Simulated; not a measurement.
# TiAl: a series of runs

A sequence of runs on TiAl, in the order made. Open shells can settle in several states, so each run is read by itself.

Program: an electronic-structure code. Level of theory: DFT PBE, scalar-relativistic, plane waves, PAW. These are calculated values, not measurements.

27 further runs of the same task are left out: 27 set aside as unsound or not needed.

### 1 The structure to begin with

Symmetry: P4/mmm, No. 123, tetragonal system. The conventional cell has a = 2.895 Å, b = 2.895 Å, c = 4.183 Å, α = 90.00°, β = 90.00°, γ = 90.00°. Around Ti (site symmetry 4/mmm) lie 4 Ti at 2.90 Å and 8 Al at 2.93 Å. Al (site symmetry 4/mmm) has 4 Al at 2.90 Å and 8 Ti at 2.93 Å as nearest neighbours.

Coordinates:

```cif
data_structure
_symmetry_space_group_name_H-M 'P4/mmm'
_symmetry_Int_Tables_number 123
_cell_length_a 2.8951
_cell_length_b 2.8951
_cell_length_c 4.1826
_cell_angle_alpha 90.000
_cell_angle_beta 90.000
_cell_angle_gamma 90.000
_cell_volume 35.06
loop_
_atom_site_label
_atom_site_type_symbol
_atom_site_symmetry_multiplicity
_atom_site_Wyckoff_symbol
_atom_site_fract_x
_atom_site_fract_y
_atom_site_fract_z
_atom_site_occupancy
Ti1 Ti 1 a 0.00000 0.00000 0.00000 1
Al1 Al 1 d 0.50000 0.50000 0.50000 1
```

### 2 Volume 17.529 Å³ an atom, total moment held at 0.875 muB a cell

input.yaml reads:

```yaml
crystal:
  lattice:
    - [2.8951348167, 0.0, 0.0]
    - [0.0, 2.8951348167, 0.0]
    - [0.0, 0.0, 4.182631004]
  atoms:
    - { symbol: Ti, position: [0.0, 0.0, 0.0], spin: 0.875 }
    - { symbol: Al, position: [0.5, 0.5, 0.5] }
basis:
  ecutwfc: 520.0
kpoints:
  mp_grid: { grid: [18, 18, 12] }
hamiltonian:
  xc: pbe
  pseudopotentials: { kind: paw, paw: { folder: soft_1 } }
scf:
  occupations: { method: gaussian, width: 0.15 }
  lower_state_search: "off"
output:
  forces: true
  stress: true
  eigenvalues: true
  populations: true
magnetization:
  spin_polarized: true
  initial_magnetization: 0.875
  spin_locking: { lock_magnetization: hard }
```

Run with:

```console
> dft run input.yaml --threads 2 --pin off --max-ram 4096MiB --backend cpu --events-out ev --progress --plain --runs-dir out
```

The log of the run:

```text
Warning: output.stress: scf.convergence.dr2_threshold = 1e-7 eV (the SCF's general default) is looser than the 2e-10 eV advised for a printed stress (1e-10 eV for each atom of the cell: 2). What an SCF threshold leaves in a stress goes as its square root, and in the free energy as the threshold itself, and one threshold admits the most on a small cell: of the crystals measured, under no hybrid functional and no lock of the moments, on runs that ended without the residual-converged pass, on stresses that held no estimate of that error, the worst erred by over 100 MPa in a component at 1e-7 eV an atom and by under 5 at 1e-10. Set scf.convergence.dr2_threshold to 2e-10 eV or tighter. The threshold is an SCF's pass mark: one that does not reach it within its budget of iterations ends unconverged, or closes short of it on a stop that the run arms, and scf.convergence.dr2_threshold's page says what that costs each kind of run
Warning: RAYON_NUM_THREADS=2 ignored (pool sized by the plan → 2); use --threads N
Engine: dft, aarch64-unknown-linux-gnu
Pseudopotentials: kind: paw
Pseudopotential: Ti, paw, valence charge 12, recommended cutoff 420 eV (normal), <dir>
Pseudopotential: Al, paw, valence charge 3, recommended cutoff 420 eV (normal), <dir>
Functional definition: PBE
  parameter kappa = 0.804
  parameter beta = 0.06672455060314922
  exchange = pbe_x(kappa = kappa, mu = beta*pi^2/3)
  correlation = pbe_c(beta = beta)
Crystal: 2 atoms, lattice volume = 35.058 Å³
Basis set: ecut = 520 eV, 935 PW (Γ), exchange–correlation on 48×48×64 points (8 copies of the dense FFT grid, shifted against one another)
Bands: 12, of which v1, the nominal top of the filled ones, is band 8 counted from 1 (7 counted from 0)
Symmetry: 16 space group operations
Space group: P4/mmm (ITA 123), of the structure as read, at distance tolerance 3.3e-5 Å
Magnetic group: BNS 123.339 (UNI 999), of the structure as read, at distance tolerance 3.3e-5 Å
k-points: 385 of 3888
Non-local potential: Ti, projectors of the file, l = 0: 3, l = 1: 2, l = 2: 3, l = 3: 1
Non-local potential: Al, projectors of the file, l = 0: 2, l = 1: 2, l = 2: 1
PAW form: soft (Blöchl's): semilocal exchange-correlation on the pseudo side does not see the compensation charge
PAW one-centre angular grid: Ti, 590 points (default); XC on 64 Gauss nodes
PAW one-centre angular grid: Al, 110 points (default); XC on 64 Gauss nodes
Initial density: superposition of atomic densities (chi_scale 0.1, normalization cell)
Starting moments: Σ|m| = 0.875 μB on 1 of 2 sites
Initial wavefunctions: pseudopotential atomic-orbital guess
Functional: x = pbe(κ = 0.804, μ = 0.2195149727645171), c = pbe(β = 0.06672455060314922)
SCF iter   1: F=—  HF=-3037.970420 eV  |F-HF|=—  |Δ(HF+E_count)|=         —  Δρ=3.51e-2 (↑3.51e-2 ↓1.21e-2)  dr2=5.13e-1  dr2_m=1.02e-1  M=0.875 μB ∫|m|=0.875 μB  β_m=0.30  ethr=3.10e-3  ⟨swp⟩=4.7  Hψ=45985  notcnv=0
preconditioner: auto → none  [metal: Δε(μ)=0.014 eV  Ē_g=4.952 eV  σ=0.150 eV  W_gap=0.05  n_scr=6 (ndim 8)  ℏωp=16.6 eV  f_vac=0.000  D(μ)=1.64/eV (n_scr^D=14)  sad-step TF]
SCF iter   2: F=—  HF=-3037.918508 eV  |F-HF|=—  |Δ(HF+E_count)|=   5.19e-2  Δρ=2.24e-2 (↑2.24e-2 ↓1.07e-2)  dr2=2.39e-1  dr2_m=4.98e-2  M=0.875 μB ∫|m|=0.876 μB  β_m=0.57  ethr=3.10e-3  ⟨swp⟩=2.0  Hψ=18440  notcnv=0  defer=118
SCF iter   3: F=—  HF=-3037.922449 eV  |F-HF|=—  |Δ(HF+E_count)|=   3.94e-3  Δρ=1.36e-2 (↑1.36e-2 ↓8.94e-3)  dr2=3.15e-1  dr2_m=4.85e-3  M=0.875 μB ∫|m|=0.877 μB  β_m=0.44  ethr=1.59e-3  ⟨swp⟩=2.0  Hψ=15226  notcnv=0  defer=118
SCF iter   4: F=—  HF=-3037.865798 eV  |F-HF|=—  |Δ(HF+E_count)|=   5.67e-2  Δρ=2.29e-3 (↑2.23e-3 ↓2.29e-3)  dr2=3.52e-3  dr2_m=4.39e-4  M=0.875 μB ∫|m|=0.879 μB  β_m=0.60  ethr=1.59e-3  ⟨swp⟩=2.0  Hψ=18170  notcnv=0  defer=99
SCF iter   5: F=—  HF=-3037.866411 eV  |F-HF|=—  |Δ(HF+E_count)|=   6.12e-4  Δρ=5.26e-4 (↑4.42e-4 ↓5.26e-4)  dr2=4.88e-5  dr2_m=6.86e-5  M=0.875 μB ∫|m|=0.880 μB  β_m=0.80  ethr=2.35e-5  ⟨swp⟩=2.5  Hψ=17897  notcnv=0  defer=98
SCF iter   6: F=—  HF=-3037.866603 eV  |F-HF|=—  |Δ(HF+E_count)|=   1.92e-4  Δρ=2.52e-4 (↑2.52e-4 ↓2.41e-4)  dr2=2.07e-5  dr2_m=1.43e-5  M=0.875 μB ∫|m|=0.881 μB  β_m=0.90  ethr=3.25e-7  ⟨swp⟩=2.0  Hψ=15187  notcnv=0  defer=99
SCF iter   7: F=—  HF=-3037.866636 eV  |F-HF|=—  |Δ(HF+E_count)|=   3.35e-5  Δρ=8.72e-5 (↑8.24e-5 ↓8.72e-5)  dr2=9.11e-6  dr2_m=8.42e-7  M=0.875 μB ∫|m|=0.881 μB  β_m=0.90  ethr=1.38e-7  ⟨swp⟩=2.0  Hψ=15162  notcnv=0  defer=99
SCF iter   8: F=—  HF=-3037.866637 eV  |F-HF|=—  |Δ(HF+E_count)|=   1.15e-6  Δρ=2.90e-5 (↑1.92e-5 ↓2.90e-5)  dr2=8.06e-7  dr2_m=7.14e-8  M=0.875 μB ∫|m|=0.882 μB  β_m=0.95  ethr=6.08e-8  ⟨swp⟩=2.2  Hψ=11895  notcnv=0  defer=99
iter 9 did not close the SCF: its close was put off for a magnetic moment that had not settled (scf_convergence_deferred on its scf_iter line)
SCF iter   9: F=-3037.866637 eV  HF=-3037.866637 eV  |F-HF|=1.62e-9  |Δ(HF+E_count)|=   8.16e-8  Δρ=3.57e-6 (↑3.57e-6 ↓2.35e-6)  dr2=3.08e-9  dr2_m=2.02e-9  M=0.875 μB ∫|m|=0.882 μB  β_m=0.95  ethr=6.67e-10  ⟨swp⟩=2.6  Hψ=33240  notcnv=0
SCF iter  10: F=-3037.866637 eV  HF=-3037.866637 eV  |F-HF|=7.28e-12  |Δ(HF+E_count)|=   4.54e-9  Δρ=1.27e-6 (↑1.27e-6 ↓8.00e-7)  dr2=5.03e-10  dr2_m=2.37e-10  M=0.875 μB ∫|m|=0.882 μB  ethr=2.05e-11  ⟨swp⟩=1.0  Hψ=27478  notcnv=0
SCF 1 converged in 10 iterations: F = -3037.866637 eV  dr2 = 5.03e-10
SCF converged after 10 iterations
Stability checked in part: among states of this total moment the steps that led to this state did not find it unstable. No probe was made; neither looks for a lower state of another moment (fixed_total_moment; see scf.lower_state_search)
Magnetization: 0.8750 μB (7.9375 up, 7.0625 down)
Absolute magnetization: 0.8813 μB (∫|ρ↑−ρ↓|, with the PAW one-centre terms)
Spin contamination: 0.0049 ħ² per cell (⟨S²⟩ above its minimum at these occupations)
Per-site moments (μB) at R_I (Å): [(0.6727441642308929, 1.1942431118887502), (0.012083382464148761, 1.1942431118887502)]
Free energy (F): -3037.866637 eV
Harris-Foulkes:  -3037.866637 eV  (|F-HF|=7.28e-12)
Internal energy: -3037.846013 eV  (E = F + TS)
E sigma→0 (E₀):  -3037.856325 eV
Entropy (-TS):   -0.020625 eV (-10.312 meV/atom)
Fermi energy:    10.110601 (↑ 10.265306, ↓ 9.955896) eV
--- Per-component energies (eV) ---
  E_band       = -180.493413
  E_kinetic    = 301.718028
  E_local      = -1175.013244  (includes V_loc(G=0)·N_el)
  E_nonlocal   = 71.055374
  E_hartree    = 486.287961
  E_xc         = -153.180545
  E_vxc        = -173.737059  (∫ρ·V_xc dr)
  E_paw        = -1511.623323  (= ΣΔE_a)
  E_vpaw       = -177.093295  (= ΣTr[D̂ρ^β])
  E_aug_tail   = -0.000026  (compensation charges beyond the density's cutoff)
  E_ewald      = -1057.090238
  E_smearing   = -0.020625  (= −TS)
  E_closure    = -0.000000  (closes the sum)
  Σ components = -3037.866637   (vs F -3037.866637, Δ=0.00e0)
--- Forces (eV/Å), atoms counted from 1 ---
  atom   1  Ti     0.00000000     0.00000000     0.00000000
  atom   2  Al     0.00000000    -0.00000000     0.00000000
  max |Σ_I F_I| component: 4.93e-32 eV/Å
--- Stress (GPa, compression-positive) ---
       -6.732825       0.000000       0.000000
        0.000000      -6.732825       0.000000
        0.000000       0.000000      -6.269904
  P = ⅓ Tr σ = -6.5785 GPa (-65.785 kbar)
--- Band table (eV; the first three rows and the last of 770) ---
  k-point 0 ↑: bands = ["-47.0755", "-23.3825", "-23.1267", "-23.1267", "1.2045", "7.9486", "8.6928", "9.4188", "11.7321", "11.7321", "12.7577", "15.3361"]
  k-point 1 ↑: bands = ["-47.0755", "-23.3832", "-23.1266", "-23.1266", "1.2642", "7.6579", "8.7012", "9.5565", "11.7097", "11.7097", "12.7585", "15.5653"]
  k-point 2 ↑: bands = ["-47.0754", "-23.3853", "-23.1266", "-23.1266", "1.4400", "7.0137", "8.7244", "9.7923", "11.6504", "11.6504", "12.7605", "16.1894"]
  k-point 384 ↓: bands = ["-46.4143", "-22.8417", "-22.8417", "-22.7717", "7.7506", "8.0277", "8.0277", "11.2914", "12.2662", "12.8044", "14.0640", "14.0640"]
--- Löwdin populations: 2 sites ---
  site symbol       q [e]    m [muB]
     0     Ti     11.4264     0.8492
     1     Al      3.4828     0.0047
  spilling = 0.006055 (of n_electrons = 15.000000)
```

Run time: 33 s. Hardware: 2 threads of Arm Neoverse N1, shared host; peak memory 0.6 GiB.

### 3 Volume 17.529 Å³ an atom, total moment held at 1.000 muB a cell

Changes to input.yaml since step 2:

```diff
@@ -6,3 +6,3 @@
   atoms:
-    - { symbol: Ti, position: [0.0, 0.0, 0.0], spin: 0.875 }
+    - { symbol: Ti, position: [0.0, 0.0, 0.0], spin: 1.0 }
     - { symbol: Al, position: [0.5, 0.5, 0.5] }
@@ -25,3 +25,3 @@
   spin_polarized: true
-  initial_magnetization: 0.875
+  initial_magnetization: 1.0
   spin_locking: { lock_magnetization: hard }
```

Run with:

```console
> dft run input.yaml --threads 2 --pin off --max-ram 4096MiB --backend cpu --events-out ev --progress --plain --runs-dir out
```

The log of the run:

```text
Warning: output.stress: scf.convergence.dr2_threshold = 1e-7 eV (the SCF's general default) is looser than the 2e-10 eV advised for a printed stress (1e-10 eV for each atom of the cell: 2). What an SCF threshold leaves in a stress goes as its square root, and in the free energy as the threshold itself, and one threshold admits the most on a small cell: of the crystals measured, under no hybrid functional and no lock of the moments, on runs that ended without the residual-converged pass, on stresses that held no estimate of that error, the worst erred by over 100 MPa in a component at 1e-7 eV an atom and by under 5 at 1e-10. Set scf.convergence.dr2_threshold to 2e-10 eV or tighter. The threshold is an SCF's pass mark: one that does not reach it within its budget of iterations ends unconverged, or closes short of it on a stop that the run arms, and scf.convergence.dr2_threshold's page says what that costs each kind of run
Warning: RAYON_NUM_THREADS=2 ignored (pool sized by the plan → 2); use --threads N
[... 9 set-up lines as earlier in the session ...]
Crystal: 2 atoms, lattice volume = 35.058 Å³
Basis set: ecut = 520 eV, 935 PW (Γ), exchange–correlation on 48×48×64 points (8 copies of the dense FFT grid, shifted against one another)
Bands: 12, of which v1, the nominal top of the filled ones, is band 8 counted from 1 (7 counted from 0)
[... 2 set-up lines as earlier in the session ...]
Magnetic group: BNS 123.339 (UNI 999), of the structure as read, at distance tolerance 3.3e-5 Å
k-points: 385 of 3888
[... 6 set-up lines as earlier in the session ...]
Starting moments: Σ|m| = 1 μB on 1 of 2 sites
[... 2 set-up lines as earlier in the session ...]
SCF iter   1: F=—  HF=-3037.919098 eV  |F-HF|=—  |Δ(HF+E_count)|=         —  Δρ=3.69e-2 (↑3.69e-2 ↓1.28e-2)  dr2=4.86e-1  dr2_m=1.33e-1  M=1.000 μB ∫|m|=1.000 μB  β_m=0.30  ethr=3.10e-3  ⟨swp⟩=4.7  Hψ=45995  notcnv=0
preconditioner: auto → none  [metal: Δε(μ)=0.005 eV  Ē_g=5.470 eV  σ=0.150 eV  W_gap=0.02  n_scr=6 (ndim 8)  ℏωp=16.6 eV  f_vac=0.000  D(μ)=1.67/eV (n_scr^D=14)  sad-step TF]
SCF iter   2: F=—  HF=-3037.881546 eV  |F-HF|=—  |Δ(HF+E_count)|=   3.76e-2  Δρ=2.37e-2 (↑2.37e-2 ↓1.15e-2)  dr2=2.28e-1  dr2_m=6.49e-2  M=1.000 μB ∫|m|=1.001 μB  β_m=0.58  ethr=3.10e-3  ⟨swp⟩=2.0  Hψ=18422  notcnv=0  defer=127
SCF iter   3: F=—  HF=-3037.904314 eV  |F-HF|=—  |Δ(HF+E_count)|=   2.28e-2  Δρ=1.42e-2 (↑1.42e-2 ↓9.03e-3)  dr2=3.32e-1  dr2_m=5.81e-3  M=1.000 μB ∫|m|=1.003 μB  β_m=0.44  ethr=1.52e-3  ⟨swp⟩=2.0  Hψ=15231  notcnv=0  defer=127
SCF iter   4: F=—  HF=-3037.844391 eV  |F-HF|=—  |Δ(HF+E_count)|=   5.99e-2  Δρ=2.30e-3 (↑2.27e-3 ↓2.30e-3)  dr2=3.33e-3  dr2_m=5.35e-4  M=1.000 μB ∫|m|=1.004 μB  β_m=0.61  ethr=1.52e-3  ⟨swp⟩=2.0  Hψ=18243  notcnv=0  defer=109
SCF iter   5: F=—  HF=-3037.845325 eV  |F-HF|=—  |Δ(HF+E_count)|=   9.35e-4  Δρ=5.58e-4 (↑5.18e-4 ↓5.58e-4)  dr2=2.93e-5  dr2_m=8.73e-5  M=1.000 μB ∫|m|=1.006 μB  β_m=0.80  ethr=2.22e-5  ⟨swp⟩=2.5  Hψ=17958  notcnv=0  defer=111
SCF iter   6: F=—  HF=-3037.845565 eV  |F-HF|=—  |Δ(HF+E_count)|=   2.39e-4  Δρ=2.65e-4 (↑2.61e-4 ↓2.65e-4)  dr2=1.98e-5  dr2_m=1.70e-5  M=1.000 μB ∫|m|=1.007 μB  β_m=0.90  ethr=1.95e-7  ⟨swp⟩=2.0  Hψ=15259  notcnv=0  defer=110
SCF iter   7: F=—  HF=-3037.845607 eV  |F-HF|=—  |Δ(HF+E_count)|=   4.22e-5  Δρ=9.75e-5 (↑9.75e-5 ↓9.20e-5)  dr2=1.07e-5  dr2_m=1.05e-6  M=1.000 μB ∫|m|=1.008 μB  β_m=0.90  ethr=1.32e-7  ⟨swp⟩=2.0  Hψ=15171  notcnv=0  defer=110
SCF iter   8: F=—  HF=-3037.845609 eV  |F-HF|=—  |Δ(HF+E_count)|=   1.50e-6  Δρ=2.80e-5 (↑2.11e-5 ↓2.80e-5)  dr2=7.78e-7  dr2_m=8.23e-8  M=1.000 μB ∫|m|=1.008 μB  β_m=0.95  ethr=7.16e-8  ⟨swp⟩=2.3  Hψ=12204  notcnv=0  defer=110
iter 9 did not close the SCF: its close was put off for a magnetic moment that had not settled (scf_convergence_deferred on its scf_iter line)
SCF iter   9: F=-3037.845609 eV  HF=-3037.845609 eV  |F-HF|=4.03e-9  |Δ(HF+E_count)|=   1.32e-7  Δρ=4.00e-6 (↑4.00e-6 ↓2.47e-6)  dr2=2.55e-9  dr2_m=2.90e-9  M=1.000 μB ∫|m|=1.008 μB  β_m=0.97  ethr=6.67e-10  ⟨swp⟩=2.6  Hψ=33117  notcnv=0
SCF iter  10: F=-3037.845609 eV  HF=-3037.845609 eV  |F-HF|=7.00e-11  |Δ(HF+E_count)|=   7.84e-9  Δρ=1.37e-6 (↑1.37e-6 ↓7.41e-7)  dr2=5.70e-10  dr2_m=2.36e-10  M=1.000 μB ∫|m|=1.008 μB  ethr=1.70e-11  ⟨swp⟩=1.0  Hψ=27511  notcnv=0
SCF 1 converged in 10 iterations: F = -3037.845609 eV  dr2 = 5.70e-10
SCF converged after 10 iterations
Stability checked in part: among states of this total moment the steps that led to this state did not find it unstable. No probe was made; neither looks for a lower state of another moment (fixed_total_moment; see scf.lower_state_search)
Magnetization: 1.0000 μB (8.0000 up, 7.0000 down)
Absolute magnetization: 1.0078 μB (∫|ρ↑−ρ↓|, with the PAW one-centre terms)
Spin contamination: 0.0059 ħ² per cell (⟨S²⟩ above its minimum at these occupations)
Per-site moments (μB) at R_I (Å): [(0.7700982832184695, 1.1942431118887502), (0.013300888655476989, 1.1942431118887502)]
Free energy (F): -3037.845609 eV
Harris-Foulkes:  -3037.845609 eV  (|F-HF|=7.00e-11)
Internal energy: -3037.825926 eV  (E = F + TS)
E sigma→0 (E₀):  -3037.835767 eV
Entropy (-TS):   -0.019683 eV (-9.841 meV/atom)
Fermi energy:    10.141927 (↑ 10.323224, ↓ 9.960630) eV
--- Per-component energies (eV) ---
  E_band       = -180.410324
  E_kinetic    = 301.813283
  E_local      = -1175.165261  (includes V_loc(G=0)·N_el)
  E_nonlocal   = 71.120067
  E_hartree    = 486.378426
  E_xc         = -153.210364
  E_vxc        = -173.775125  (∫ρ·V_xc dr)
  E_paw        = -1511.671812  (= ΣΔE_a)
  E_vpaw       = -177.161012  (= ΣTr[D̂ρ^β])
  E_aug_tail   = -0.000026  (compensation charges beyond the density's cutoff)
  E_ewald      = -1057.090238
  E_smearing   = -0.019683  (= −TS)
  E_closure    = 0.000000  (closes the sum)
  Σ components = -3037.845609   (vs F -3037.845609, Δ=0.00e0)
--- Forces (eV/Å), atoms counted from 1 ---
  atom   1  Ti     0.00000000     0.00000000     0.00000000
  atom   2  Al     0.00000000     0.00000000     0.00000000
  max |Σ_I F_I| component: 3.70e-31 eV/Å
--- Stress (GPa, compression-positive) ---
       -6.507730       0.000000       0.000000
        0.000000      -6.507730       0.000000
        0.000000       0.000000      -5.790675
  P = ⅓ Tr σ = -6.2687 GPa (-62.687 kbar)
--- Band table (eV; the first three rows and the last of 770) ---
  k-point 0 ↑: bands = ["-47.1061", "-23.3906", "-23.1704", "-23.1704", "1.1972", "7.9178", "8.6166", "9.4090", "11.7081", "11.7081", "12.7285", "15.3210"]
  k-point 1 ↑: bands = ["-47.1061", "-23.3914", "-23.1704", "-23.1704", "1.2571", "7.6299", "8.6249", "9.5435", "11.6859", "11.6859", "12.7293", "15.5505"]
  k-point 2 ↑: bands = ["-47.1060", "-23.3934", "-23.1703", "-23.1703", "1.4334", "6.9885", "8.6476", "9.7754", "11.6270", "11.6270", "12.7313", "16.1756"]
  k-point 384 ↓: bands = ["-46.3604", "-22.7934", "-22.7934", "-22.7076", "7.7531", "8.0558", "8.0558", "11.2921", "12.3268", "12.8291", "14.1048", "14.1048"]
--- Löwdin populations: 2 sites ---
  site symbol       q [e]    m [muB]
     0     Ti     11.4270     0.9719
     1     Al      3.4807     0.0034
  spilling = 0.006149 (of n_electrons = 15.000000)
```

Run time: 32 s. Hardware: 2 threads of Arm Neoverse N1, shared host; peak memory 0.59 GiB.

### 4 Results

| step | level | volume (Å³/atom) | pressure (GPa) | gap on the mesh (eV) | largest spin moment (μB) | time |
| --- | --- | --- | --- | --- | --- | --- |
| 2 | PBE, scalar-relativistic | 17.529 | -6.6 | metal | 0.67 | 33 s |
| 3 | PBE, scalar-relativistic | 17.529 | -6.3 | metal | 0.77 | 32 s |

Each row holds for the state that its run reached, which need not be the ground state, so the rows aren't joined into a trend here.
